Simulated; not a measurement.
# ZrWN2: one candidate of a structure search

Where does this trial cell of ZrWN2 go when cell and atoms are let free?

Computed with an electronic-structure code (DFT PBE, scalar-relativistic, plane waves, PAW, unless a step's input says otherwise).

1 further run of the same task is left out (set aside as unsound or not needed).

## Step 1: Starting point

It takes space group C2/m (No. 12, monoclinic). The conventional cell has a = 5.465 Å, b = 3.174 Å, c = 5.525 Å, α = 90.00°, β = 110.65°, γ = 90.00°. Zr (site symmetry 2/m) is surrounded by 6 N at 1.92 to 2.25 Å. W (site symmetry 2/m) is surrounded by 4 N at 2.25 Å. N (site symmetry m) is surrounded by 3 Zr at 1.92 to 2.25 Å and 2 W at 2.25 Å.

Coordinates:

```
CELL_PARAMETERS angstrom
2.73259 -1.58680 0.00000
2.73259 1.58680 0.00000
-1.94822 0.00000 5.16995
ATOMIC_POSITIONS crystal
Zr 0.50000 0.50000 0.50000
W 0.00000 0.00000 0.00000
N 0.28781 0.28781 0.71309
N 0.71219 0.71219 0.28691
```

The cell is invented: CePrO2 type (R-3m) distorted into a subgroup (C2/m, No. 12). Its size is a rough estimate.

## Step 2: A first look at the guess

Input file input.yaml:

```yaml
crystal:
  lattice:
    - [2.73258781, -1.58679609, 0.0]
    - [2.73258781, 1.58679609, 0.0]
    - [-1.94822437, 0.0, 5.16994672]
  atoms:
    - { symbol: Zr, position: [0.5, 0.5, 0.5] }
    - { symbol: W, position: [0.0, 0.0, 0.0] }
    - { symbol: "N", position: [0.28781131, 0.28781131, 0.71309154] }
    - { symbol: "N", position: [0.71218869, 0.71218869, 0.28690846] }
basis:
  ecutwfc: 420
kpoints:
  mp_grid: { grid: [6, 6, 4] }
hamiltonian:
  xc: pbe
scf:
  occupations: { method: gaussian, width: 0.1 }
  lower_state_search: "off"
output:
  forces: true
  stress: true
  eigenvalues: true
```

Run with:

```
dft run input.yaml --threads 1 --pin off --max-ram 2560MiB --backend cpu --events-out ev --progress --plain --runs-dir out
```

What it wrote, shortened:

```text
[...]
SCF converged after 7 iterations
Free energy (F): -15337.749718 eV
[...]
E sigma→0 (E₀):  -15337.744750 eV
Entropy (-TS):   -0.009938 eV (-2.484 meV/atom)
Fermi energy:    19.783448 eV
[...]
--- Forces (eV/Å), atoms counted from 1 ---
  atom   1  Zr     0.00000000     0.00000000    -0.00000000
  atom   2  W      0.00000000     0.00000000     0.00000000
  atom   3  N     -4.56461146    -0.00000000     4.09737933
  atom   4  N      4.56461146     0.00000000    -4.09737933
[...]
--- Stress (GPa, compression-positive) ---
       40.943884       0.000000     -28.862929
        0.000000      -4.679695       0.000000
      -28.862930       0.000000      14.810942
  P = ⅓ Tr σ = 17.0250 GPa (170.250 kbar)
--- Band table (eV; the first three rows and the last of 47) ---
  k-point 0: bands = ["-55.4461", "-29.8014", "-19.8261", "-19.5763", "-19.3734", "-8.4828", "-7.6511", "-7.4447", "2.2703", "5.2722", "10.4823", "12.7213", "12.8678", "16.2707", "16.4207", "17.1947", "17.3822", "17.8245", "18.0869", "18.7374", "20.0632", "21.6057"]
[...]
```

Wall time 5.7 s (1 thread of Intel Xeon at 2.50GHz (Skylake/Cascade Lake), shared host); peak memory 0.38 GiB.

Read-out: pressure 17.0 GPa, largest force 6.13 eV/Å, gap on this mesh none (metal). A guess like this is first relaxed loosely on the coarse mesh.

## Step 3: A loose first relaxation

input.yaml: that of step 2 with these lines changed.

```diff
@@ -23 +23,6 @@
   eigenvalues: true
+relax:
+  adjacent_minimum: "off"
+  f_tol: 0.04
+  max_steps: 70
+  cell: { stress_tol: 0.4 }
```

Run with:

```
dft run input.yaml --threads 1 --pin off --max-ram 2560MiB --backend cpu --events-out ev --progress --plain --runs-dir out
```

What it wrote:

```text
Warning: RAYON_NUM_THREADS=1 ignored (pool sized by the plan → 1); use --threads N
Engine: dft, x86_64-unknown-linux-gnu
Pseudopotentials: kind: paw
Pseudopotential: Zr, paw, valence charge 12, recommended cutoff 420 eV (normal), Zr.paw
Pseudopotential: W, paw, valence charge 14, recommended cutoff 420 eV (normal), W.paw
Pseudopotential: N, paw, valence charge 5, recommended cutoff 420 eV (normal), N.paw
Functional definition: PBE
  parameter kappa = 0.804
  parameter beta = 0.06672455060314922
  exchange = pbe_x(kappa = kappa, mu = beta*pi^2/3)
  correlation = pbe_c(beta = beta)
Crystal: 4 atoms, lattice volume = 44.834 Å³
Basis set: ecut = 420 eV, 875 PW (Γ), exchange–correlation on 48×48×80 points (8 copies of the dense FFT grid, shifted against one another)
Bands: 22, of which v1, the nominal top of the filled ones, is band 18 counted from 1 (17 counted from 0)
Symmetry: 4 space group operations
Space group: C2/m (ITA 12), of the structure as read, at distance tolerance 3.6e-5 Å
k-points: 47 of 144
Non-local potential: Zr, projectors of the file, l = 0: 3, l = 1: 2, l = 2: 2, l = 3: 2
Non-local potential: W, projectors of the file, l = 0: 3, l = 1: 2, l = 2: 2, l = 3: 1
Non-local potential: N, projectors of the file, l = 0: 2, l = 1: 2, l = 2: 1
PAW form: soft (Blöchl's): semilocal exchange-correlation on the pseudo side does not see the compensation charge
PAW one-centre angular grid: Zr, 590 points (default); XC on 64 Gauss nodes
PAW one-centre angular grid: W, 590 points (default); XC on 64 Gauss nodes
PAW one-centre angular grid: N, 110 points (default); XC on 64 Gauss nodes
Initial density: superposition of atomic densities (neutral atoms: chi_scale 0, normalization atom), corrected by the library's trained network
Initial wavefunctions: pseudopotential atomic-orbital guess
Functional: x = pbe(κ = 0.804, μ = 0.2195149727645171), c = pbe(β = 0.06672455060314922)
SCF iter   1: F=—  HF=-15337.764276 eV  |F-HF|=—  |Δ(HF+E_count)|=         —  Δρ=1.01e-2  dr2=8.66e-2  ethr=1.77e-3  ⟨swp⟩=5.1  Hψ=4655  notcnv=0
preconditioner: auto → Kerker (q_TF=auto, 2.630 Å⁻¹)  [metal: Δε(μ)=0.045 eV  Ē_g=8.702 eV  σ=0.100 eV  W_gap=0.24  n_scr=16 (ndim 8)  ℏωp=24.8 eV  f_vac=0.000  D(μ)=1.78/eV (n_scr^D=16)]
SCF iter   2: F=—  HF=-15337.753138 eV  |F-HF|=—  |Δ(HF+E_count)|=   1.11e-2  Δρ=4.95e-3  dr2=1.78e-2  ethr=2.41e-4  ⟨swp⟩=1.0  Hψ=1410  notcnv=0
SCF iter   3: F=—  HF=-15337.749994 eV  |F-HF|=—  |Δ(HF+E_count)|=   3.14e-3  Δρ=1.26e-3  dr2=1.36e-3  ethr=4.94e-5  ⟨swp⟩=2.3  Hψ=1317  notcnv=0
SCF iter   4: F=—  HF=-15337.749777 eV  |F-HF|=—  |Δ(HF+E_count)|=   2.17e-4  Δρ=6.74e-4  dr2=2.19e-4  ethr=3.77e-6  ⟨swp⟩=2.0  Hψ=1438  notcnv=0
SCF iter   5: F=—  HF=-15337.749728 eV  |F-HF|=—  |Δ(HF+E_count)|=   4.92e-5  Δρ=2.01e-4  dr2=2.53e-5  ethr=6.09e-7  ⟨swp⟩=2.0  Hψ=1499  notcnv=0
SCF iter   6: F=—  HF=-15337.749718 eV  |F-HF|=—  |Δ(HF+E_count)|=   9.67e-6  Δρ=4.25e-5  dr2=1.03e-6  ethr=7.03e-8  ⟨swp⟩=2.4  Hψ=1501  notcnv=0
SCF iter   7: F=-15337.749718 eV  HF=-15337.749718 eV  |F-HF|=8.85e-9  |Δ(HF+E_count)|=   5.96e-8  Δρ=6.80e-6  dr2=2.25e-8  ethr=2.78e-10  ⟨swp⟩=3.5  Hψ=4332  notcnv=0
SCF 1 converged in 7 iterations: F = -15337.749718 eV  dr2 = 2.25e-8
relax step   1: F+E_penalty+E_count = -15337.74971833 eV  Δ(F+E_penalty+E_count) = +0.000e0 eV  max|allowed force component| = 4.565e0 eV/Å  Δτ_max = 0.0000 Å  P = +17.025 GPa  Ω = 44.834 Å³  (7 SCF iters, dr2 threshold 1.00e-7 eV, accepted)
Crystal: 4 atoms, lattice volume = 44.570 Å³
Basis set: ecut = 420 eV, 857 PW (Γ), exchange–correlation on 48×48×80 points (8 copies of the dense FFT grid, shifted against one another)
Initial density: handed on by an earlier stage of this run
Initial wavefunctions: those handed on with the density
iter 1 solved again at ethr=7.71e-4 eV; its pass at ethr=3.10e-3 eV (dr2=2.78e-1 eV) is discarded
SCF iter   1: F=—  HF=-15339.392352 eV  |F-HF|=—  |Δ(HF+E_count)|=         —  Δρ=2.87e-2  dr2=2.79e-1  ethr=7.71e-4  ⟨swp⟩=1.0  Hψ=6965  notcnv=0
preconditioner: auto → Kerker (q_TF=auto, 2.633 Å⁻¹)  [metal: Δε(μ)=0.055 eV  Ē_g=9.033 eV  σ=0.100 eV  W_gap=0.30  n_scr=16 (ndim 8)  ℏωp=24.9 eV  f_vac=0.000  D(μ)=1.52/eV (n_scr^D=16)]
SCF iter   2: F=—  HF=-15339.336748 eV  |F-HF|=—  |Δ(HF+E_count)|=   5.56e-2  Δρ=1.49e-2  dr2=7.45e-2  ethr=7.71e-4  ⟨swp⟩=2.1  Hψ=1524  notcnv=0
SCF iter   3: F=—  HF=-15339.318803 eV  |F-HF|=—  |Δ(HF+E_count)|=   1.79e-2  Δρ=5.51e-3  dr2=1.40e-2  ethr=2.07e-4  ⟨swp⟩=2.5  Hψ=1544  notcnv=0
SCF iter   4: F=—  HF=-15339.315764 eV  |F-HF|=—  |Δ(HF+E_count)|=   3.04e-3  Δρ=1.25e-3  dr2=5.10e-4  ethr=3.89e-5  ⟨swp⟩=2.0  Hψ=1444  notcnv=0
SCF iter   5: F=—  HF=-15339.315761 eV  |F-HF|=—  |Δ(HF+E_count)|=   2.68e-6  Δρ=2.62e-4  dr2=6.50e-5  ethr=1.42e-6  ⟨swp⟩=2.3  Hψ=1799  notcnv=0
SCF iter   6: F=—  HF=-15339.315756 eV  |F-HF|=—  |Δ(HF+E_count)|=   5.54e-6  Δρ=8.62e-5  dr2=3.43e-6  ethr=1.81e-7  ⟨swp⟩=2.2  Hψ=1271  notcnv=0
SCF iter   7: F=-15339.315755 eV  HF=-15339.315755 eV  |F-HF|=1.12e-7  |Δ(HF+E_count)|=   3.64e-7  Δρ=1.53e-5  dr2=1.82e-7  ethr=1.11e-9  ⟨swp⟩=6.8  Hψ=5129  notcnv=0
SCF 2 converged in 7 iterations: F = -15339.315755 eV  dr2 = 1.82e-7
relax step   2: F+E_penalty+E_count = -15339.31575518 eV  Δ(F+E_penalty+E_count) = -1.566e0 eV  max|allowed force component| = 2.128e0 eV/Å  Δτ_max = 0.1989 Å  P = +2.499 GPa  Ω = 44.570 Å³  energy of the carried Pulay correction = +7.667e-4 eV  (7 SCF iters, dr2 threshold 4.00e-7 eV, accepted)
Crystal: 4 atoms, lattice volume = 43.370 Å³
Basis set: ecut = 420 eV, 855 PW (Γ), exchange–correlation on 48×48×80 points (8 copies of the dense FFT grid, shifted against one another)
iter 1 solved again at ethr=9.34e-4 eV; its pass at ethr=3.10e-3 eV (dr2=3.36e-1 eV) is discarded
SCF iter   1: F=—  HF=-15339.610600 eV  |F-HF|=—  |Δ(HF+E_count)|=         —  Δρ=2.76e-2  dr2=3.36e-1  ethr=9.34e-4  ⟨swp⟩=1.0  Hψ=7096  notcnv=0
preconditioner: auto → Kerker (q_TF=auto, 2.645 Å⁻¹)  [metal: Δε(μ)=0.063 eV  Ē_g=14.016 eV  σ=0.100 eV  W_gap=0.34  n_scr=16 (ndim 8)  ℏωp=28.8 eV  f_vac=0.000  D(μ)=2.44/eV (n_scr^D=28)]
SCF iter   2: F=—  HF=-15339.562441 eV  |F-HF|=—  |Δ(HF+E_count)|=   4.82e-2  Δρ=1.42e-2  dr2=8.68e-2  ethr=9.33e-4  ⟨swp⟩=1.9  Hψ=1153  notcnv=0
SCF iter   3: F=—  HF=-15339.544593 eV  |F-HF|=—  |Δ(HF+E_count)|=   1.78e-2  Δρ=3.24e-3  dr2=4.29e-3  ethr=2.41e-4  ⟨swp⟩=2.3  Hψ=1454  notcnv=0
SCF iter   4: F=—  HF=-15339.543917 eV  |F-HF|=—  |Δ(HF+E_count)|=   6.76e-4  Δρ=7.76e-4  dr2=2.28e-4  ethr=1.19e-5  ⟨swp⟩=2.1  Hψ=1405  notcnv=0
SCF iter   5: F=—  HF=-15339.543895 eV  |F-HF|=—  |Δ(HF+E_count)|=   2.21e-5  Δρ=1.45e-4  dr2=1.26e-5  ethr=6.32e-7  ⟨swp⟩=2.6  Hψ=1629  notcnv=0
SCF iter   6: F=—  HF=-15339.543893 eV  |F-HF|=—  |Δ(HF+E_count)|=   1.78e-6  Δρ=2.66e-5  dr2=4.02e-7  ethr=3.51e-8  ⟨swp⟩=2.1  Hψ=1391  notcnv=0
SCF iter   7: F=-15339.543893 eV  HF=-15339.543893 eV  |F-HF|=2.03e-9  |Δ(HF+E_count)|=   4.62e-8  Δρ=5.44e-6  dr2=1.16e-8  ethr=1.11e-9  ⟨swp⟩=5.8  Hψ=4415  notcnv=0
SCF 3 converged in 7 iterations: F = -15339.543893 eV  dr2 = 1.16e-8
relax step   3: F+E_penalty+E_count = -15339.54389288 eV  Δ(F+E_penalty+E_count) = -2.281e-1 eV  max|allowed force component| = 6.850e-1 eV/Å  Δτ_max = 0.1932 Å  P = +9.415 GPa  Ω = 43.370 Å³  energy of the carried Pulay correction = +4.302e-3 eV  (7 SCF iters, dr2 threshold 4.00e-7 eV, accepted)
[... 11 lines left out ...]
relax step   4: F+E_penalty+E_count = -15339.74839208 eV  Δ(F+E_penalty+E_count) = -2.045e-1 eV  max|allowed force component| = 4.264e-2 eV/Å  Δτ_max = 0.0347 Å  P = -1.518 GPa  Ω = 44.534 Å³  energy of the carried Pulay correction = +8.693e-4 eV  (6 SCF iters, dr2 threshold 4.00e-7 eV, accepted)
[... 12 lines left out ...]
relax step   5: F+E_penalty+E_count = -15339.75111787 eV  Δ(F+E_penalty+E_count) = -2.726e-3 eV  max|allowed force component| = 2.089e-2 eV/Å  Δτ_max = 0.0041 Å  P = +0.148 GPa  Ω = 44.288 Å³  energy of the carried Pulay correction = +1.589e-3 eV  (6 SCF iters, dr2 threshold 4.00e-7 eV, accepted)
[... 14 lines left out ...]
relax step   6: F+E_penalty+E_count = -15339.75093339 eV  Δ(F+E_penalty+E_count) = +1.845e-4 eV  max|allowed force component| = 2.054e-2 eV/Å  Δτ_max = 0.0000 Å  P = +0.113 GPa  Ω = 44.288 Å³  stress off target by 4.49e-1 GPa  SCF on the basis re-selected at this cell (its energy is not comparable with the rows above)  (6 SCF iters)
[... 12 lines left out ...]
relax step   7: F+E_penalty+E_count = -15339.75109239 eV  Δ(F+E_penalty+E_count) = -1.590e-4 eV  max|allowed force component| = 1.456e-2 eV/Å  Δτ_max = 0.0009 Å  P = -0.111 GPa  Ω = 44.320 Å³  energy of the carried Pulay correction = -9.269e-5 eV  (6 SCF iters, dr2 threshold 4.00e-7 eV, accepted)
iter 1 solved again at ethr=3.49e-8 eV; its pass at ethr=3.10e-3 eV (dr2=1.26e-5 eV) is discarded
SCF iter   1: F=—  HF=-15339.751224 eV  |F-HF|=—  |Δ(HF+E_count)|=         —  Δρ=2.73e-5  dr2=1.78e-8  ethr=3.49e-8  ⟨swp⟩=3.1  Hψ=7613  notcnv=0
preconditioner: auto → Kerker (q_TF=auto, 2.635 Å⁻¹)  [metal: Δε(μ)=0.062 eV  Ē_g=9.057 eV  σ=0.100 eV  W_gap=0.33  n_scr=16 (ndim 8)  ℏωp=24.9 eV  f_vac=0.000  D(μ)=1.89/eV (n_scr^D=16)]
SCF iter   2: F=—  HF=-15339.751205 eV  |F-HF|=—  |Δ(HF+E_count)|=   1.87e-5  Δρ=1.41e-5  dr2=4.61e-9  ethr=4.94e-11  ⟨swp⟩=2.1  Hψ=1879  notcnv=0
iter 3 did not close the SCF: its close was put off for the readings that it lacked (scf_convergence_deferred on its scf_iter line)
SCF iter   3: F=-15339.751205 eV  HF=-15339.751205 eV  |F-HF|=1.04e-10  |Δ(HF+E_count)|=   1.71e-7  Δρ=6.58e-7  dr2=6.62e-11  ethr=1.28e-11  ⟨swp⟩=2.0  Hψ=1487  notcnv=0
iter 4 did not close the SCF: its close was put off for the readings that it lacked (scf_convergence_deferred on its scf_iter line)
SCF iter   4: F=-15339.751205 eV  HF=-15339.751205 eV  |F-HF|=1.82e-12  |Δ(HF+E_count)|=  1.16e-10  Δρ=1.87e-7  dr2=1.44e-11  ethr=1.00e-12  ⟨swp⟩=1.0  Hψ=1034  notcnv=0
iter 5 did not close the SCF: its close was put off for the readings that it lacked (scf_convergence_deferred on its scf_iter line)
SCF iter   5: F=-15339.751205 eV  HF=-15339.751205 eV  |F-HF|=5.46e-12  |Δ(HF+E_count)|=  7.28e-12  Δρ=3.35e-8  dr2=6.55e-13  ethr=1.00e-12  ⟨swp⟩=1.0  Hψ=1034  notcnv=0
iter 6 did not close the SCF: its close was put off for the readings that it lacked (scf_convergence_deferred on its scf_iter line)
SCF iter   6: F=-15339.751205 eV  HF=-15339.751205 eV  |F-HF|=0.00e0  |Δ(HF+E_count)|=  1.82e-12  Δρ=1.25e-8  dr2=8.76e-14  ethr=1.00e-12  ⟨swp⟩=1.0  Hψ=1034  notcnv=0
SCF iter   7: F=-15339.751205 eV  HF=-15339.751205 eV  |F-HF|=1.82e-12  |Δ(HF+E_count)|=  3.64e-12  Δρ=4.11e-9  dr2=5.57e-15  ethr=1.00e-12  ⟨swp⟩=1.1  Hψ=2259  notcnv=0
SCF 8 converged in 7 iterations: F = -15339.751205 eV  dr2 = 5.57e-15
relax step   8: F+E_penalty+E_count = -15339.75120509 eV  Δ(F+E_penalty+E_count) = -1.127e-4 eV  max|allowed force component| = 1.454e-2 eV/Å  Δτ_max = 0.0000 Å  P = -0.109 GPa  Ω = 44.320 Å³  stress off target by 1.93e-1 GPa  SCF on the basis re-selected at this cell (its energy is not comparable with the rows above)  (7 SCF iters)
basis re-selected at this cell: Δ(F+E_penalty+E_count) = -1.127e-4 eV, ΔP = +0.002 GPa vs the last step (what re-selecting the basis moved, of the pressure what is left beyond the Pulay correction that the steps carried, after the strain that the cell walked since its last selection, with what the two solves' SCF thresholds leave and, on support functions, any second-order correction that the steps lacked; it is no measure of the basis error at this ecutwfc). This SCF's stress stands 1.93e-1 GPa from its target on what of the cell is left free (relax.cell.stress_tol is 4.00e-1 GPa) and its largest allowed force component is 1.45e-2 eV/Å (relax.f_tol is 4.00e-2 eV/Å): within both
SCF converged after 7 iterations
Free energy (F): -15339.751205 eV
Harris-Foulkes:  -15339.751205 eV  (|F-HF|=1.82e-12)
Internal energy: -15339.741779 eV  (E = F + TS)
E sigma→0 (E₀):  -15339.746492 eV
Entropy (-TS):   -0.009426 eV (-2.357 meV/atom)
Fermi energy:    20.261739 eV
--- Per-component energies (eV) ---
  E_band       = -75.258233
  E_kinetic    = 1052.322911
  E_local      = -1346.411198  (includes V_loc(G=0)·N_el)
  E_nonlocal   = 169.033171
  E_hartree    = 439.583856
  E_xc         = -551.868238
  E_vxc        = -586.847467  (∫ρ·V_xc dr)
  E_paw        = -11770.245146  (= ΣΔE_a)
  E_vpaw       = -242.523509  (= ΣTr[D̂ρ^β])
  E_aug_tail   = 0.000148  (compensation charges beyond the density's cutoff)
  E_ewald      = -3332.157282
  E_smearing   = -0.009426  (= −TS)
  E_closure    = 0.000000  (closes the sum)
  Σ components = -15339.751205   (vs F -15339.751205, Δ=0.00e0)
--- Forces (eV/Å), atoms counted from 1 ---
  atom   1  Zr    -0.00000000     0.00000000     0.00000000
  atom   2  W     -0.00000000     0.00000000     0.00000000
  atom   3  N     -0.00463703     0.00000000    -0.01454375
  atom   4  N      0.00463703    -0.00000000     0.01454375
  max |Σ_I F_I| component: 1.73e-18 eV/Å
--- Stress (GPa, compression-positive) ---
       -0.150049      -0.000000      -0.038223
       -0.000000      -0.017465       0.000000
       -0.038223       0.000000      -0.159826
  P = ⅓ Tr σ = -0.1091 GPa (-1.091 kbar)
--- Band table (eV; the first three rows and the last of 47) ---
  k-point 0: bands = ["-55.1570", "-29.6450", "-19.4338", "-19.3271", "-19.3110", "-7.9994", "-7.3572", "-7.3519", "2.4045", "5.2483", "11.0480", "12.8685", "12.9920", "16.7730", "16.8360", "17.1143", "17.9125", "18.0573", "18.8424", "20.4965", "20.4967", "22.1007"]
  k-point 1: bands = ["-55.1570", "-29.6459", "-19.4273", "-19.3271", "-19.3109", "-8.0369", "-7.3579", "-7.3527", "2.7646", "4.7680", "11.7750", "13.1712", "13.2902", "15.7775", "15.8170", "15.8712", "18.3242", "18.4610", "18.9911", "21.1284", "21.6057", "21.7295"]
  k-point 2: bands = ["-55.1570", "-29.6468", "-19.4208", "-19.3271", "-19.3109", "-8.0741", "-7.3586", "-7.3535", "3.4643", "3.9687", "13.1789", "13.7343", "13.8444", "14.0460", "14.7566", "14.8584", "18.8883", "19.0435", "19.1811", "20.2047", "20.7833", "20.9337"]
  k-point 46: bands = ["-55.1408", "-29.5336", "-19.6441", "-19.4070", "-19.3626", "-8.3422", "-7.7839", "-7.5721", "4.1072", "4.2376", "12.4390", "13.0686", "13.9797", "14.0735", "14.2260", "14.4868", "18.3210", "19.3937", "21.1470", "21.2509", "23.3633", "23.6446"]
--- Relaxed structure (6 steps of the walk, 6 accepted, 2 SCFs on fresh bases) ---
  F+E_penalty+E_count = -15339.75120509 eV   max|allowed force component| = 1.454e-2 eV/Å   (the final SCF, on the basis selected at the relaxed cell)
  cell:  # Å, volume = 44.3201 Å³
    - [2.761516044795998, -1.6149209225291494, 0.02255578620954976]
    - [2.761516044795998, 1.6149209225291494, 0.022555786209549795]
    - [-1.926174384744288, 5.666301706208769e-17, 4.953294863301938]
  atoms:
    - { symbol: Zr, position: [0.5, 0.5, 0.5] }
    - { symbol: W, position: [2.4274447820037617e-34, -2.4274447820037617e-34, 1.371568981702162e-52] }
    - { symbol: N, position: [0.2539971168810587, 0.25399711688105864, 0.7599101317991673] }
    - { symbol: N, position: [0.7460028831189411, 0.7460028831189411, 0.24008986820083272] }
```

It took 57 s on 1 thread of Intel Xeon at 2.50GHz (Skylake/Cascade Lake), shared host; peak memory 0.4 GiB.

The steps of the relaxation:

| step | E - E(step 1) (eV/cell) | largest force component (eV/Å) | pressure (GPa) | volume (Å³) |
| --- | --- | --- | --- | --- |
| 1 | 0.0000 | 4.5646 | 17.03 | 44.83 |
| 2 | -1.5660 | 2.1284 | 2.50 | 44.57 |
| 3 | -1.7942 | 0.6850 | 9.42 | 43.37 |
| 4 | -1.9987 | 0.0426 | -1.52 | 44.53 |
| 5 | -2.0014 | 0.0209 | 0.15 | 44.29 |
| 6 | -2.0012 | 0.0205 | 0.11 | 44.29 |
| 7 | -2.0014 | 0.0146 | -0.11 | 44.32 |
| 8 | -2.0015 | 0.0145 | -0.11 | 44.32 |

Step 1 is the start. Steps 6, 8 each repeat the geometry before them on a plane-wave basis chosen anew, so the energy can jump there without any move.

Lengths and angles in the start's conventional setting:

|  | before | after | change |
| --- | --- | --- | --- |
| a (Å) | 5.465 | 5.523 | +1.1 % |
| b (Å) | 3.174 | 3.230 | +1.8 % |
| c (Å) | 5.525 | 5.315 | -3.8 % |
| β (°) | 110.65 | 110.78 | +0.1 % |
| volume (Å³/atom) | 11.21 | 11.08 | -1.1 % |
| shortest distance (Å) | 1.922 | 2.203 | +14.6 % |
| space group (0.01 Å) | C2/m | C2/m | same |

The run keeps the 4 symmetry operations of the start, so it could not have lowered the symmetry.

(Part 1 of 2 ends here.)
